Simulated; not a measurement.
# CH₈GeN₂: a spread of methods and bases, part 2 of 2

Gaussian basis; the settings change from run to run. Earlier steps stand in the parts before.

**7. SVWN5/aug-pcseg-2**

Set apart from the defaults: atoms shaken by 0.08 Å.

Contents of in.yaml:

```yaml
crystal:
  periodic: [false, false, false]
  atoms:
    - {symbol: C, position_ang: [-0.617352, 1.837171, 0.327170]}
    - {symbol: N, position_ang: [-0.498618, 0.346294, 0.566169]}
    - {symbol: Ge, position_ang: [0.311516, -0.676788, -0.600047]}
    - {symbol: N, position_ang: [0.388819, -2.236486, 0.076455]}
    - {symbol: H, position_ang: [-0.686254, 2.379272, 1.420500]}
    - {symbol: H, position_ang: [-1.288142, 2.313776, -0.288386]}
    - {symbol: H, position_ang: [0.467020, 2.251323, 0.215155]}
    - {symbol: H, position_ang: [-1.426632, -0.009681, 0.742272]}
    - {symbol: H, position_ang: [1.798525, 0.068635, -0.878664]}
    - {symbol: H, position_ang: [-0.158716, -0.751159, -2.097404]}
    - {symbol: H, position_ang: [1.019790, -2.388390, 1.011534]}
    - {symbol: H, position_ang: [0.628477, -3.007253, -0.363826]}
basis:
  gaussian: {orbitals: aug-pcseg-2}
hamiltonian: {xc: {name: SVWN5}}
output: {forces: true}
```

The run is started by

```sh
$ dft run in.yaml --threads 4 --pin off --events-out ev --progress --plain --max-ram 10444MiB
```

The log of the run (excerpt; [...] marks lines left out):

```text
Functional definition: SVWN5
  name "SVWN5"
  cite "Dirac, Proc. Camb. Phil. Soc. 26, 376 (1930) doi:10.1017/S0305004100016108"
  cite "Slater, Phys. Rev. 81, 385 (1951) doi:10.1103/PhysRev.81.385"
  cite "Vosko, Wilk & Nusair, Can. J. Phys. 58, 1200 (1980) doi:10.1139/p80-159"
[...]
1497 factors; their error is unknown
[...]
mean field -60546.47749096 eV, -2225.0420079162 hartree, gradient 4.7e-5 eV, S^2 0.000000; 0 other end points of the search recorded, 0 dependent functions left out
[...]
reference -60546.47756505 eV, -2225.0420106392 hartree; 30, 30 occupied and 351, 351 virtual orbitals, 1497 factors
Total energy: -60546.47756505 eV, -2225.0420106392 hartree
Atom 0 at    -0.617352     1.837171     0.327170 Å, force     4.837135    -0.641099     5.545547 eV/Å
Atom 1 at    -0.498618     0.346294     0.566169 Å, force    -1.548503     3.335514     0.276796 eV/Å
Atom 2 at     0.311516    -0.676788    -0.600047 Å, force     2.883307     2.797554    -3.642466 eV/Å
Atom 3 at     0.388819    -2.236486     0.076455 Å, force     0.890344     0.645986     7.430850 eV/Å
Atom 4 at    -0.686254     2.379272     1.420500 Å, force    -0.608031    -1.275235    -2.025270 eV/Å
Atom 5 at    -1.288142     2.313776    -0.288386 Å, force    -1.892918     0.600868    -2.020922 eV/Å
Atom 6 at     0.467020     2.251323     0.215155 Å, force    -1.447394    -0.769423    -0.783101 eV/Å
Atom 7 at    -1.426632    -0.009681     0.742272 Å, force    -0.569824    -0.323644     0.423796 eV/Å
Atom 8 at     1.798525     0.068635    -0.878664 Å, force    -1.185007    -0.510687     0.482166 eV/Å
Atom 9 at    -0.158716    -0.751159    -2.097404 Å, force    -0.340667    -0.193059     0.362275 eV/Å
Atom 10 at     1.019790    -2.388390     1.011534 Å, force    -2.071373     1.066124    -2.438888 eV/Å
Atom 11 at     0.628477    -3.007253    -0.363826 Å, force     1.052929    -4.732901    -3.610782 eV/Å
Dipole moment:    -0.082233    -0.110873     0.077430 e Å
```

Wall time 2.2 s (4 threads of Intel Xeon 6975P-C, shared host); peak memory 0.67 GiB.

Largest force 7.512 eV/Å, dipole 0.76 D.

**8. B97/aug-cc-pVDZ**

Options: atoms shaken by 0.03 Å.

Contents of in.yaml:

```yaml
crystal:
  periodic: [false, false, false]
  atoms:
    - {symbol: C, position_ang: [-0.437822, 1.837012, 0.396610]}
    - {symbol: N, position_ang: [-0.516693, 0.421814, 0.576264]}
    - {symbol: Ge, position_ang: [0.422007, -0.626126, -0.627694]}
    - {symbol: N, position_ang: [0.410449, -2.286573, 0.107587]}
    - {symbol: H, position_ang: [-0.867613, 2.331550, 1.404261]}
    - {symbol: H, position_ang: [-1.164615, 2.244194, -0.402064]}
    - {symbol: H, position_ang: [0.525794, 2.234432, 0.156958]}
    - {symbol: H, position_ang: [-1.438142, 0.063311, 0.849552]}
    - {symbol: H, position_ang: [1.774490, 0.082379, -0.734637]}
    - {symbol: H, position_ang: [-0.216325, -0.757348, -2.075523]}
    - {symbol: H, position_ang: [0.954607, -2.361634, 0.968389]}
    - {symbol: H, position_ang: [0.600731, -3.012231, -0.487429]}
basis:
  gaussian: {orbitals: aug-cc-pVDZ}
hamiltonian: {xc: {name: B97}}
output: {forces: true}
```

The command is unchanged.

The log of the run (excerpt; [...] marks lines left out):

```text
Functional definition: B97
  name "B97"
  cite "Becke, J. Chem. Phys. 107, 8554 (1997) doi:10.1063/1.475007"
[...]
      + integral(e_c_pw_opposite_spin*poly(b97_u_opposite, cos0, cos1, cos2))
1774 factors; integrals over basis functions are off by at most 8.9e-4 eV
[...]
mean field -60661.18894958 eV, -2229.2575762665 hartree, gradient 8.1e-5 eV, S^2 0.000000; 0 other end points of the search recorded, 0 dependent functions left out
[...]
reference -60661.18900791 eV, -2229.2575784099 hartree; 30, 30 occupied and 147, 147 virtual orbitals, 1774 factors
Total energy: -60661.18900791 eV, -2229.2575784099 hartree
Atom 0 at    -0.437822     1.837012     0.396610 Å, force    -3.922968     1.908071     1.540578 eV/Å
Atom 1 at    -0.516693     0.421814     0.576264 Å, force     0.415597    -1.085195    -0.072929 eV/Å
Atom 2 at     0.422007    -0.626126    -0.627694 Å, force    -0.557939     0.446315    -0.734747 eV/Å
Atom 3 at     0.410449    -2.286573     0.107587 Å, force    -0.509181     1.702304     2.363947 eV/Å
Atom 4 at    -0.867613     2.331550     1.404261 Å, force     1.213153    -0.576053    -1.898820 eV/Å
Atom 5 at    -1.164615     2.244194    -0.402064 Å, force     0.809631    -0.360667     0.624087 eV/Å
Atom 6 at     0.525794     2.234432     0.156958 Å, force     1.085717     0.049212     0.050354 eV/Å
Atom 7 at    -1.438142     0.063311     0.849552 Å, force     0.413805     0.331128    -0.216229 eV/Å
Atom 8 at     1.774490     0.082379    -0.734637 Å, force     0.329906     0.148890    -0.040610 eV/Å
Atom 9 at    -0.216325    -0.757348    -2.075523 Å, force     0.190633    -0.014154     0.448870 eV/Å
Atom 10 at     0.954607    -2.361634     0.968389 Å, force    -0.132705    -0.119528    -0.235623 eV/Å
Atom 11 at     0.600731    -3.012231    -0.487429 Å, force     0.664351    -2.430323    -1.828879 eV/Å
Dipole moment:     0.077023    -0.078293    -0.041152 e Å
```

Wall time 4.4 s (4 threads of Intel Xeon 6975P-C, shared host); peak memory 0.62 GiB.

Largest force 4.626 eV/Å, dipole 0.56 D.

**9. PBE/aug-cc-pVTZ**

Options: multiplicity 3, D4 dispersion.

Contents of in.yaml:

```yaml
crystal:
  periodic: [false, false, false]
  atoms:
    - {symbol: C, position_ang: [-0.506481, 1.855573, 0.406315]}
    - {symbol: N, position_ang: [-0.490807, 0.415753, 0.551066]}
    - {symbol: Ge, position_ang: [0.425555, -0.630749, -0.635449]}
    - {symbol: N, position_ang: [0.384555, -2.298388, 0.121644]}
    - {symbol: H, position_ang: [-0.828858, 2.330102, 1.338333]}
    - {symbol: H, position_ang: [-1.154202, 2.229482, -0.399947]}
    - {symbol: H, position_ang: [0.506459, 2.213939, 0.202025]}
    - {symbol: H, position_ang: [-1.394537, 0.037815, 0.796772]}
    - {symbol: H, position_ang: [1.809244, 0.048081, -0.772036]}
    - {symbol: H, position_ang: [-0.206549, -0.804210, -2.038698]}
    - {symbol: H, position_ang: [0.926407, -2.393681, 0.968727]}
    - {symbol: H, position_ang: [0.606216, -3.058715, -0.504552]}
basis:
  gaussian: {orbitals: aug-cc-pVTZ}
magnetization: {spin_polarized: true, initial_magnetization: 2}
hamiltonian: {xc: {name: PBE}, dispersion: d4}
output: {forces: true}
```

Same command.

The log of the run (excerpt; [...] marks lines left out):

```text
Functional definition: PBE
  name "PBE"
  cite "Perdew, Burke & Ernzerhof, Phys. Rev. Lett. 77, 3865 (1996) doi:10.1103/PhysRevLett.77.3865"
  parent pbe
[...]
1554 factors; their error is unknown
[...]
mean field -60649.82793766 eV, -2228.8400667790 hartree, gradient 5.4e-6 eV, S^2 2.003370; 10 other end points of the search recorded, 0 dependent functions left out
[...]
reference -60649.82801795 eV, -2228.8400697298 hartree; 31, 29 occupied and 350, 352 virtual orbitals, 1554 factors
Total energy: -60650.04190354 eV, -2228.8479298802 hartree
Atom 0 at    -0.506481     1.855573     0.406315 Å, force     1.121672    -0.194724     0.787177 eV/Å
Atom 1 at    -0.490807     0.415753     0.551066 Å, force    -0.518307     2.176240     0.068820 eV/Å
Atom 2 at     0.425555    -0.630749    -0.635449 Å, force     2.036107    -0.592790    -2.458143 eV/Å
Atom 3 at     0.384555    -2.298388     0.121644 Å, force    -0.419223    -0.178688     0.545764 eV/Å
Atom 4 at    -0.828858     2.330102     1.338333 Å, force    -0.496537    -0.051272     0.314659 eV/Å
Atom 5 at    -1.154202     2.229482    -0.399947 Å, force    -0.491114    -0.292673    -0.304897 eV/Å
Atom 6 at     0.506459     2.213939     0.202025 Å, force     0.222705    -0.079395    -0.257581 eV/Å
Atom 7 at    -1.394537     0.037815     0.796772 Å, force    -1.564234    -0.382573     1.005504 eV/Å
Atom 8 at     1.809244     0.048081    -0.772036 Å, force     0.005479    -0.056002     0.090498 eV/Å
Atom 9 at    -0.206549    -0.804210    -2.038698 Å, force    -0.145476     0.008423     0.110575 eV/Å
Atom 10 at     0.926407    -2.393681     0.968727 Å, force     0.195061    -0.160019     0.375156 eV/Å
Atom 11 at     0.606216    -3.058715    -0.504552 Å, force     0.053868    -0.196527    -0.277532 eV/Å
Dipole moment:     0.655437    -0.176485     0.027432 e Å
```

Run time: 47 s. Hardware: 4 threads of Intel Xeon 6975P-C, shared host; peak memory 2.3 GiB.

Largest force 3.246 eV/Å, dipole 3.26 D, ⟨S²⟩ 2.003.

**10. revPBE0/cc-pVTZ-DK**

This run has density fitting with cc-pVTZ-jkfit, finite nuclei, D3(BJ) dispersion, the search for lower states set to off.

Changes to in.yaml since step 9:

```diff
@@ -16,5 +16,4 @@
 basis:
-  gaussian: {orbitals: aug-cc-pVTZ}
-magnetization: {spin_polarized: true, initial_magnetization: 2}
-hamiltonian: {xc: {name: PBE}, dispersion: d4}
-output: {forces: true}
+  gaussian: {orbitals: cc-pVTZ-DK, fitting: {mean_field: cc-pVTZ-jkfit}, nuclear_model: gaussian}
+hamiltonian: {xc: {name: revPBE0}, dispersion: d3bj}
+scf: {lower_state_search: off}
```

Launched as before.

The log of the run (excerpt; [...] marks lines left out):

```text
Functional definition: revPBE0
  name "revPBE0"
  cite "Zhang & Yang, Phys. Rev. Lett. 80, 890 (1998) doi:10.1103/PhysRevLett.80.890"
  cite "Adamo & Barone, J. Chem. Phys. 110, 6158 (1999) doi:10.1063/1.478522"
  cite "Perdew, Burke & Ernzerhof, Phys. Rev. Lett. 77, 3865 (1996) doi:10.1103/PhysRevLett.77.3865"
[...]
684 factors; integrals over basis functions are off by at most 7.3e-1 eV
[...]
mean field -61257.15235997 eV, -2251.1588276399 hartree, gradient 2.1e-6 eV, S^2 0.000000; 0 other end points of the search recorded, 0 dependent functions left out
reference -61257.15240071 eV, -2251.1588291370 hartree; 30, 30 occupied and 215, 215 virtual orbitals, 684 factors
Total energy: -61257.62928186 eV, -2251.1763541958 hartree
Relativity: scalar
Checks for a lower state left out: stability, starts, cluster_reference, orbital_swaps, neighbouring_geometries, increment
```

Wall time 1.1 s (4 threads of Intel Xeon 6975P-C, shared host).

**11. All runs side by side**

```tsv
level	charge	multiplicity	geometry	functions	energy (eV)	time
B97/6-31G*	1	2	relaxed	96	-60645.500	12 s
LC-wPBE/def2-mTZVP	0	3	relaxed, point charge	117	-60651.397	2.6 s
r2SCAN50/aug-cc-pVDZ	0	1	relaxed	177	-60661.279	2.4 s
r2SCANh/x2c-TZVPPall	1	2	relaxed	253	-61251.149	8.5 s
r2SCAN/aug-cc-pVDZ	0	1	relaxed, point charge	177	-60660.472	21 s
SVWN5/aug-pcseg-2	0	1	shaken	381	-60546.478	2.2 s
B97/aug-cc-pVDZ	0	1	shaken	177	-60661.189	4.4 s
PBE/aug-cc-pVTZ	0	3	relaxed	381	-60650.042	47 s
revPBE0/cc-pVTZ-DK	0	1	relaxed	245	-61257.629	1.1 s
```

**12. What came out**

The summary covers parts 1 to 2.

| quantity | value |
| --- | --- |
| runs | 9 |
| quickest | revPBE0/cc-pVTZ-DK, 1.1 s |
| slowest | PBE/aug-cc-pVTZ, 47 s |
| spread of total energies, same state and geometry | 596.4 eV |

**Reading.** PBE/aug-cc-pVTZ took 44 times as long as revPBE0/cc-pVTZ-DK. The jobs differ in tasks and options as well as level. The totals spread over 596 eV; they can't be compared across methods or bases. Some of these runs are scalar-relativistic and others not, which shifts the totals of all-electron atoms past neon by several eV an atom and more; core potentials, where a basis has them, take the core out of the total altogether.
